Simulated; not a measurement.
**CuN (singlet): wave-function methods side by side, def2-SVP**

How much of the correlation energy of CuN (singlet) does each wave-function method recover here?

The runs use an electronic-structure code, Gaussian basis; def2-SVP, core rule «outside noble gas», up to 10 orbitals frozen.

To be run: UHF; CCSD(T) on RHF; CCSD(T) on UHF; CISD; CCSDT(Q) on RHF; CCSDT(Q) on UHF; CASSCF and MRCISD+Q, 16 electrons in 10 orbitals; CASSCF and NEVPT2, 16 electrons in 10 orbitals.

20 further runs of the same task are left out: 3 for a known fault of the program, 5 that didn't finish, 12 set aside as unsound or not needed. Runs told in other sessions of the task aren't counted.

### 1 The system

The geometry is a PBE0/def2-TZVP stationary point (not a proven minimum) of the parent state, kept for this charge and spin.

2 atoms, charge 0, spin multiplicity 1.

Atoms are counted from 1 here; the program's logs count them from 0.

Bond lengths: Cu1–N2 1.810 Å.

Coordinates:

```
atom   x (Å)   y (Å)   z (Å)
 Cu1  0.0000  0.0000  0.0000
  N2  0.0000  0.0000  1.8102
```

In the tables R marks a restricted determinant and U an unrestricted one; 'valence' is the active space of 16 electrons in 10 orbitals; energies count from the table's Hartree-Fock row.

### 2 UHF

The input, in.yaml:

```yaml
crystal:
  periodic: [false, false, false]
  atoms:
    - {symbol: Cu, position_ang: [0.000000, 0.000000, 0.000000]}
    - {symbol: N, position_ang: [0.000000, 0.000000, 1.810200]}
basis:
  gaussian: {orbitals: def2-SVP}
magnetization: {spin_polarized: true, initial_magnetization: 0}
hamiltonian: {xc: hf}
output: {orbitals: {seedname: orbitals}}
```

Command:

```sh
$ dft run in.yaml --threads 1 --pin off --events-out ev --progress --plain --max-ram 2393MiB
```

The program printed (excerpt; [...] marks lines left out):

```text
Functional definition: HF
  name "HF"
  cite "Fock, Z. Phys. 61, 126 (1930) doi:10.1007/BF01340294"
  parent pbe
[...]
486 factors; integrals over basis functions are off by at most 9.9e-4 eV
[...]
mean field -46068.29511982 eV, -1692.9786194415 hartree, gradient 1.6e-5 eV, S^2 2.009519; 19 other end points of the search recorded, 0 dependent functions left out
reference -46068.29511982 eV, -1692.9786194415 hartree; 18, 18 occupied and 27, 27 virtual orbitals, 486 factors
Total energy: -46068.29511982 eV, -1692.9786194415 hartree
```

It took 6.5 s on 1 thread of AMD EPYC 7B13, shared host.

From the report: ⟨S²⟩ of the determinant 2.010 (pure singlet: 0.00). The determinant of HF (⟨S²⟩ 2.01) is far from a pure spin state, so its energy mixes those of several spin states; that is harmless only where they are near-degenerate.

The unrestricted solution breaks the spin symmetry, so the restricted determinant is unstable here.

### 3 CCSD(T) on RHF

The input, in.yaml:

```yaml
crystal:
  periodic: [false, false, false]
  atoms:
    - {symbol: Cu, position_ang: [0.000000, 0.000000, 0.000000]}
    - {symbol: N, position_ang: [0.000000, 0.000000, 1.810200]}
basis:
  gaussian: {orbitals: def2-SVP}
magnetization: {spin_polarized: false}
correlation: {method: ccsd_t, electrons: outside_noble_gas}
```

Same command.

The program printed (excerpt; [...] marks lines left out):

```text
Functional definition: HF
  name "HF"
  cite "Fock, Z. Phys. 61, 126 (1930) doi:10.1007/BF01340294"
  parent pbe
[...]
486 factors; integrals over basis functions are off by at most 9.9e-4 eV
[...]
mean field -46066.20587064 eV, -1692.9018409503 hartree, gradient 3.0e-6 eV, S^2 0.000000; 4 other end points of the search recorded, 0 dependent functions left out; unrestricted orbitals would lower it
determinant -46066.20587064 eV, -1692.9018409503 hartree, with singles and doubles -46077.59081266 eV, -1693.3202298525 hartree
determinant -46064.28325505 eV, -1692.8311861304 hartree, with singles and doubles -46075.45430113 eV, -1693.2417145019 hartree
[...]
unrestricted determinant -46068.29511982 eV, -1692.9786194414 hartree, S^2 2.0095
10 core orbitals not correlated: weight in the atoms' cores, before any rotation towards them, 1.000 or more for the frozen orbitals, at most 0.000 for the correlated occupied ones
reference -46066.20587064 eV, -1692.9018409503 hartree; 8, 8 occupied and 27, 27 virtual orbitals, 486 factors
second order -11.65879173 eV of doubles, -0.00000000 eV of singles
cycle   1  -11.40254331 eV  change   -1.8e-2 eV  update   1.1e-2
[...]
cycle  17  -11.44222539 eV  change   -6.1e-6 eV  update   3.6e-6
perturbative correction -0.67034930 eV, -0.0246348822 hartree
Total energy: -46078.31844532 eV, -1693.3469698597 hartree
```

Run time: 6 s. Hardware: 1 thread of AMD EPYC 7B13, shared host.

From the report: correlation -12.1126 eV; T1 0.059; largest double amplitude 0.17.

### 4 CCSD(T) on UHF

in.yaml: that of step 3 with these lines changed.

```diff
@@ -7,3 +7,3 @@
   gaussian: {orbitals: def2-SVP}
-magnetization: {spin_polarized: false}
+magnetization: {spin_polarized: true, initial_magnetization: 0}
 correlation: {method: ccsd_t, electrons: outside_noble_gas}
```

Same command.

The program printed (excerpt; [...] marks lines left out):

```text
Functional definition: HF
  name "HF"
  cite "Fock, Z. Phys. 61, 126 (1930) doi:10.1007/BF01340294"
  parent pbe
[...]
486 factors; integrals over basis functions are off by at most 9.9e-4 eV
[...]
mean field -46068.29511982 eV, -1692.9786194415 hartree, gradient 1.8e-6 eV, S^2 2.009519; 46 other end points of the search recorded, 0 dependent functions left out
determinant -46068.29511982 eV, -1692.9786194415 hartree, with singles and doubles -46077.17645384 eV, -1693.3050024468 hartree
determinant -46068.07200123 eV, -1692.9704199846 hartree, with singles and doubles -46078.90083158 eV, -1693.3683721598 hartree
determinant -46067.98893365 eV, -1692.9673673073 hartree, with singles and doubles -46076.72827798 eV, -1693.2885322878 hartree
determinant -46067.77142704 eV, -1692.9593740867 hartree, with singles and doubles -46078.68285266 eV, -1693.3603615822 hartree
[...]
determinant -46068.07200123 eV, -1692.9704199846 hartree, with singles and doubles -46079.01664000 eV, -1693.3726280407 hartree
determinant -46067.77142704 eV, -1692.9593740867 hartree, with singles and doubles -46078.90192969 eV, -1693.3684125147 hartree
10 core orbitals not correlated: weight in the atoms' cores, before any rotation towards them, 1.000 or more for the frozen orbitals, at most 0.000 for the correlated occupied ones
reference -46068.07200123 eV, -1692.9704199846 hartree; 8, 8 occupied and 27, 27 virtual orbitals, 486 factors
second order -11.15308959 eV of doubles, -0.00000000 eV of singles
cycle   1  -10.94464178 eV  change   -3.0e-6 eV  update   5.4e-6
[...]
cycle   3  -10.94465768 eV  change   -6.9e-6 eV  update   3.2e-6
perturbative correction -0.69460763 eV, -0.0255263597 hartree
WARN: the results are in doubt because among natural orbitals full CI differs from the method by +1.608 eV
Total energy: -46079.71126655 eV, -1693.3981550956 hartree
In doubt: among natural orbitals full CI differs from the method by +1.608 eV
```

Run time: 30 s. Hardware: 1 thread of AMD EPYC 7B13, shared host.

From the report: ⟨S²⟩ of the determinant 1.007 (pure singlet: 0.00); correlation -11.6393 eV; T1 0.055; largest double amplitude 0.19. The determinant of CCSD(T) (⟨S²⟩ 1.01) is far from a pure spin state, so its energy mixes those of several spin states; high orders of coupled cluster remove much of that, low ones don't. The program marks this result as in doubt; its last lines say why.

### 5 CISD

The input, in.yaml:

```yaml
crystal:
  periodic: [false, false, false]
  atoms:
    - {symbol: Cu, position_ang: [0.000000, 0.000000, 0.000000]}
    - {symbol: N, position_ang: [0.000000, 0.000000, 1.810200]}
basis:
  gaussian: {orbitals: def2-SVP}
correlation: {active_space: {ras: {orbitals: [8, 0, 27], electrons: 16, max_holes: 2, max_particles: 2}, fixed_orbitals: true}}
```

The command is unchanged.

The program printed:

```text
Functional definition: HF
  name "HF"
  cite "Fock, Z. Phys. 61, 126 (1930) doi:10.1007/BF01340294"
  parent pbe
  exchange = exact_x
  correlation = 0
486 factors; integrals over basis functions are off by at most 9.9e-4 eV
mean field evaluation 1: about -46062.6519 eV, gradient 4.5e1 eV
mean field evaluation 2: about -46062.7653 eV, gradient 4.5e1 eV
mean field evaluation 4: about -46066.0662 eV, gradient 2.9e0 eV
mean field evaluation 8: about -46066.2055 eV, gradient 1.6e-1 eV
mean field evaluation 16: about -46041.0687 eV, gradient 6.6e1 eV
mean field evaluation 32: about -46066.2062 eV, gradient 2.9e-1 eV
mean field evaluation 64: about -46065.8927 eV, gradient 2.8e0 eV
mean field -46066.20587064 eV, -1692.9018409503 hartree, gradient 3.0e-6 eV, S^2 0.000000; 3 other end points of the search recorded, 0 dependent functions left out
reference -46066.20587064 eV, -1692.9018409503 hartree; 18, 18 occupied and 27, 27 virtual orbitals, 486 factors
state -46076.47887370 eV, -1693.2793668494 hartree
Total energy: -46076.47887370 eV, -1693.2793668494 hartree
```

Run time: 2 s. Hardware: 1 thread of AMD EPYC 7B13, shared host.

From the report: 16,997 determinants.

### 6 CCSDT(Q) on RHF

The input, in.yaml:

```yaml
crystal:
  periodic: [false, false, false]
  atoms:
    - {symbol: Cu, position_ang: [0.000000, 0.000000, 0.000000]}
    - {symbol: N, position_ang: [0.000000, 0.000000, 1.810200]}
basis:
  gaussian: {orbitals: def2-SVP}
magnetization: {spin_polarized: false}
correlation: {method: ccsdt_q, electrons: outside_noble_gas}
```

Same command.

The program printed (excerpt; [...] marks lines left out):

```text
Functional definition: HF
  name "HF"
  cite "Fock, Z. Phys. 61, 126 (1930) doi:10.1007/BF01340294"
  parent pbe
[...]
829 factors; integrals over basis functions are off by at most 1.5e-7 eV
[...]
mean field -46066.20619230 eV, -1692.9018527710 hartree, gradient 2.5e-6 eV, S^2 0.000000; 4 other end points of the search recorded, 0 dependent functions left out; unrestricted orbitals would lower it
[...]
determinant -46066.20619230 eV, -1692.9018527710 hartree, with singles and doubles -46077.59113412 eV, -1693.3202416657 hartree
determinant -46064.28361934 eV, -1692.8311995177 hartree, with singles and doubles -46075.45468358 eV, -1693.2417285568 hartree
[...]
unrestricted determinant -46068.29542858 eV, -1692.9786307881 hartree, S^2 2.0095
10 core orbitals not correlated: weight in the atoms' cores, before any rotation towards them, 1.000 or more for the frozen orbitals, at most 0.000 for the correlated occupied ones
reference -46066.20619230 eV, -1692.9018527710 hartree; 8, 8 occupied and 27, 27 virtual orbitals, 829 factors
second order -11.65881437 eV of doubles, -0.00000000 eV of singles
cycle   1  -10.43433770 eV  change     1.2e0 eV  update   1.9e-1
[...]
cycle  61  -12.31798580 eV  change    1.4e-7 eV  update   1.6e-7
perturbative correction -0.11532155 eV, -0.0042379889 hartree
WARN: these amplitudes may be one of several solutions (largest doubles amplitude 0.60, level shift 0.00 eV)
Total energy: -46078.63949965 eV, -1693.3587683887 hartree
```

Run time: 24 s. Hardware: 1 thread of AMD EPYC 7B13, shared host.

From the report: correlation -12.4333 eV; T1 0.072; largest double amplitude 0.60. The report flags that the cluster equations may have other roots.

### 7 CCSDT(Q) on UHF

in.yaml: that of step 6 with these lines changed.

```diff
@@ -7,3 +7,3 @@
   gaussian: {orbitals: def2-SVP}
-magnetization: {spin_polarized: false}
+magnetization: {spin_polarized: true, initial_magnetization: 0}
 correlation: {method: ccsdt_q, electrons: outside_noble_gas}
```

Same command.

The program printed (excerpt; [...] marks lines left out):

```text
Functional definition: HF
  name "HF"
  cite "Fock, Z. Phys. 61, 126 (1930) doi:10.1007/BF01340294"
  parent pbe
[...]
829 factors; integrals over basis functions are off by at most 1.5e-7 eV
[...]
mean field -46068.29542858 eV, -1692.9786307882 hartree, gradient 2.7e-6 eV, S^2 2.009519; 47 other end points of the search recorded, 0 dependent functions left out
determinant -46068.29542858 eV, -1692.9786307882 hartree, with singles and doubles -46077.17677362 eV, -1693.3050141984 hartree
determinant -46068.07231916 eV, -1692.9704316682 hartree, with singles and doubles -46078.90114720 eV, -1693.3683837588 hartree
determinant -46067.98923499 eV, -1692.9673783814 hartree, with singles and doubles -46076.72858167 eV, -1693.2885434480 hartree
determinant -46067.77171688 eV, -1692.9593847382 hartree, with singles and doubles -46078.68317673 eV, -1693.3603734915 hartree
[...]
determinant -46068.07231916 eV, -1692.9704316682 hartree, with singles and doubles -46079.01695515 eV, -1693.3726396225 hartree
determinant -46067.77171688 eV, -1692.9593847382 hartree, with singles and doubles -46078.90224536 eV, -1693.3684241151 hartree
10 core orbitals not correlated: weight in the atoms' cores, before any rotation towards them, 1.000 or more for the frozen orbitals, at most 0.000 for the correlated occupied ones
reference -46068.07231916 eV, -1692.9704316682 hartree; 8, 8 occupied and 27, 27 virtual orbitals, 829 factors
second order -11.15310881 eV of doubles, -0.00000000 eV of singles
cycle   1  -9.93123337 eV  change     1.2e0 eV  update   1.8e-1
[...]
cycle  47  -12.02117344 eV  change    1.1e-7 eV  update   1.6e-6
perturbative correction -0.10079140 eV, -0.0037040156 hartree
WARN: the results are in doubt because among natural orbitals full CI differs from the method by +1.673 eV
Total energy: -46080.19428400 eV, -1693.4159056593 hartree
In doubt: among natural orbitals full CI differs from the method by +1.673 eV
```

Run time: 84 s. Hardware: 1 thread of AMD EPYC 7B13, shared host; peak memory 0.43 GiB.

From the report: ⟨S²⟩ of the determinant 1.007 (pure singlet: 0.00); correlation -12.1220 eV; T1 0.060; largest double amplitude 0.64. The determinant of CCSDT(Q) (⟨S²⟩ 1.01) is far from a pure spin state, so its energy mixes those of several spin states; high orders of coupled cluster remove much of that, low ones don't. Mind the lines of doubt at the end of the log.

### 8 CASSCF and MRCISD+Q, 16 electrons in 10 orbitals

The input, in.yaml:

```yaml
crystal:
  periodic: [false, false, false]
  atoms:
    - {symbol: Cu, position_ang: [0.000000, 0.000000, 0.000000]}
    - {symbol: N, position_ang: [0.000000, 0.000000, 1.810200]}
basis:
  gaussian: {orbitals: def2-SVP}
correlation: {method: fic_mrcisd_q, electrons: outside_noble_gas, active_space: {window: {electrons: 16, orbitals: 10}, shells: [{species: Cu, l: s, shell: 4}, {species: Cu, l: d, shell: 3}, {species: "N", l: s, shell: 2}, {species: "N", l: p, shell: 2}]}}
```

Launched as before.

The program printed (excerpt; [...] marks lines left out):

```text
Functional definition: HF
  name "HF"
  cite "Fock, Z. Phys. 61, 126 (1930) doi:10.1007/BF01340294"
  parent pbe
[...]
829 factors; integrals over basis functions are off by at most 1.5e-7 eV
[...]
mean field -46066.20619230 eV, -1692.9018527710 hartree, gradient 2.5e-6 eV, S^2 0.000000; 3 other end points of the search recorded, 0 dependent functions left out; unrestricted orbitals would lower it
reference -46066.20619230 eV, -1692.9018527710 hartree; 18, 18 occupied and 27, 27 virtual orbitals, 829 factors
state -46068.05720978 eV, -1692.9698764087 hartree
contracted CI cycle   1: correlation 0.00000000 eV, 0.0000000000 hartree, residual 3.97e1 eV
contracted CI cycle   2: correlation -8.36337350 eV, -0.3073483071 hartree, residual 6.14e0 eV
contracted CI cycle   3: correlation -8.76141026 eV, -0.3219758885 hartree, residual 1.45e0 eV
contracted CI cycle   4: correlation -8.78479583 eV, -0.3228352920 hartree, residual 3.74e-1 eV
contracted CI cycle   5: correlation -8.78656220 eV, -0.3229002053 hartree, residual 1.24e-1 eV
contracted CI cycle   6: correlation -8.78671880 eV, -0.3229059601 hartree, residual 2.92e-2 eV
contracted CI cycle   7: correlation -8.78673019 eV, -0.3229063787 hartree, residual 9.29e-3 eV
contracted CI cycle   8: correlation -8.78673119 eV, -0.3229064153 hartree, residual 2.54e-3 eV
contracted CI cycle   9: correlation -8.78673127 eV, -0.3229064184 hartree, residual 7.76e-4 eV
contracted CI cycle  10: correlation -8.78673128 eV, -0.3229064186 hartree, residual 1.84e-4 eV
state -46068.05720978 eV, -1692.9698764087 hartree; corrected -46077.59183851 eV, -1693.3202675518 hartree
Total energy: -46077.59183851 eV, -1693.3202675518 hartree
Checks for a lower state left out: starts, orbital_swaps
```

Run time: 9.5 s. Hardware: 1 thread of AMD EPYC 7B13, shared host; peak memory 0.55 GiB.

From the report: 513 determinants; active occupations 2.00, 2.00, 1.99, 1.99, 1.91, 1.90, 1.80, 1.71, 0.40, 0.30.

### 9 CASSCF and NEVPT2, 16 electrons in 10 orbitals

The input, in.yaml:

```yaml
crystal:
  periodic: [false, false, false]
  atoms:
    - {symbol: Cu, position_ang: [0.000000, 0.000000, 0.000000]}
    - {symbol: N, position_ang: [0.000000, 0.000000, 1.810200]}
basis:
  gaussian: {orbitals: def2-SVP}
correlation: {method: sc_nevpt2, electrons: outside_noble_gas, active_space: {window: {electrons: 16, orbitals: 10}, shells: [{species: Cu, l: s, shell: 4}, {species: Cu, l: d, shell: 3}, {species: "N", l: s, shell: 2}, {species: "N", l: p, shell: 2}]}}
```

Same command.

The program printed (excerpt; [...] marks lines left out):

```text
Functional definition: HF
  name "HF"
  cite "Fock, Z. Phys. 61, 126 (1930) doi:10.1007/BF01340294"
  parent pbe
[...]
829 factors; integrals over basis functions are off by at most 1.5e-7 eV
[...]
mean field -46066.20619230 eV, -1692.9018527710 hartree, gradient 2.5e-6 eV, S^2 0.000000; 3 other end points of the search recorded, 0 dependent functions left out; unrestricted orbitals would lower it
reference -46066.20619230 eV, -1692.9018527710 hartree; 18, 18 occupied and 27, 27 virtual orbitals, 829 factors
state -46068.05720978 eV, -1692.9698764087 hartree
state -46068.05720978 eV, -1692.9698764087 hartree; corrected -46076.60860829 eV, -1693.2841345076 hartree
Total energy: -46076.60860829 eV, -1693.2841345076 hartree
Checks for a lower state left out: starts, orbital_swaps
```

Run time: 3.4 s. Hardware: 1 thread of AMD EPYC 7B13, shared host.

From the report: 513 determinants; active occupations 2.00, 2.00, 1.99, 1.99, 1.91, 1.90, 1.80, 1.71, 0.40, 0.30.

### 10 Natural occupations

Natural occupations of the CASSCF valence state about the gap (report; correlated orbitals 4 to 10): 1.989, 1.909, 1.903, 1.795, 1.714, 0.399, 0.296. The count of effectively unpaired electrons, Σ n²(2 − n)², is 1.10; a single determinant of this spin has 0.

### 11 Misses and costs

No level here is safe as a reference; RCCSDT(Q) serves as a yardstick only. Rows without a time are mean-field rows or come out of runs for another level: lower rungs of the coupled-cluster runs, CASSCF and MRCISD of the multireference runs, or the Hartree-Fock search.

Differences are taken before rounding.

```csv
method,energy from the lowest RHF (kJ/mol),from RCCSDT(Q) (kJ/mol),time
RHF,0.0,+1199.7,
RMP2,-1124.9,+74.8,
UMP2,-1256.2,-56.5,
CISD,-991.2,+208.5,2 s
RCCSD,-1104.0,+95.7,
UCCSD,-1236.1,-36.4,
RCCSD(T),-1168.7,+31.0,6 s
UCCSD(T),-1303.1,-103.4,30 s
RCCSDT,-1188.5,+11.1,
UCCSDT,-1340.0,-140.3,
RCCSDT(Q),-1199.7,0,24 s
UCCSDT(Q),-1349.7,-150.0,84 s
CASSCF valence,-178.6,+1021.0,
NEVPT2 valence,-1003.7,+196.0,3.4 s
MRCISD valence,-1026.4,+173.2,
MRCISD+Q valence,-1098.6,+101.1,9.5 s
```

Among the levels timed on like hardware and quicker than the yardstick, those that no quicker one beats, quickest first: CISD (2 s, +208.5 kJ/mol); NEVPT2 valence (3.4 s, +196.0 kJ/mol); RCCSD(T) (6 s, +31.0 kJ/mol).

Left out of the table: UHF (another determinant or state than the rows shown).

The program flags UCCSD(T), RCCSDT(Q), UCCSDT(Q) as in doubt (see the logs), so the zero of the table is itself unsure.

### 12 Results

| quantity | value |
| --- | --- |
| RCCSDT(Q) from the RHF energy | -12.4336 eV |
| RMP2 from RCCSDT(Q) | +74.8 kJ/mol |
| UMP2 from RCCSDT(Q) | -56.5 kJ/mol |
| RCCSD from RCCSDT(Q) | +95.7 kJ/mol |
| RCCSD(T) from RCCSDT(Q) | +31.0 kJ/mol |
| UCCSD(T) from RCCSDT(Q) | -103.4 kJ/mol |
| UCCSDT(Q) from RCCSDT(Q) | -150.0 kJ/mol |
| NEVPT2 valence from RCCSDT(Q) | +196.0 kJ/mol |
| MRCISD+Q valence from RCCSDT(Q) | +101.1 kJ/mol |
| T1 diagnostic | 0.059 |
| effectively unpaired electrons | 1.10 |

**Reading.** RCCSD(T) lands +31.0 kJ/mol from the yardstick (2.6 % of the correlation energy). CCSD(T) misses by +31.0 kJ/mol on the restricted determinant and by -103.4 kJ/mol on the unrestricted one; the two need not hold the same state or core. The occupations show strong static correlation (1.1 unpaired electrons where one determinant has 0). Coupled cluster took another determinant than the lowest Hartree-Fock one. Warnings: restricted reference is unstable; spin contamination; coupled cluster took another determinant than the lowest; large T1 diagnostic.

The restricted and unrestricted ladders end 1.55 eV apart at CCSDT(Q), which points to two states or an unsound top rung; rows of one don't measure the error of the other.
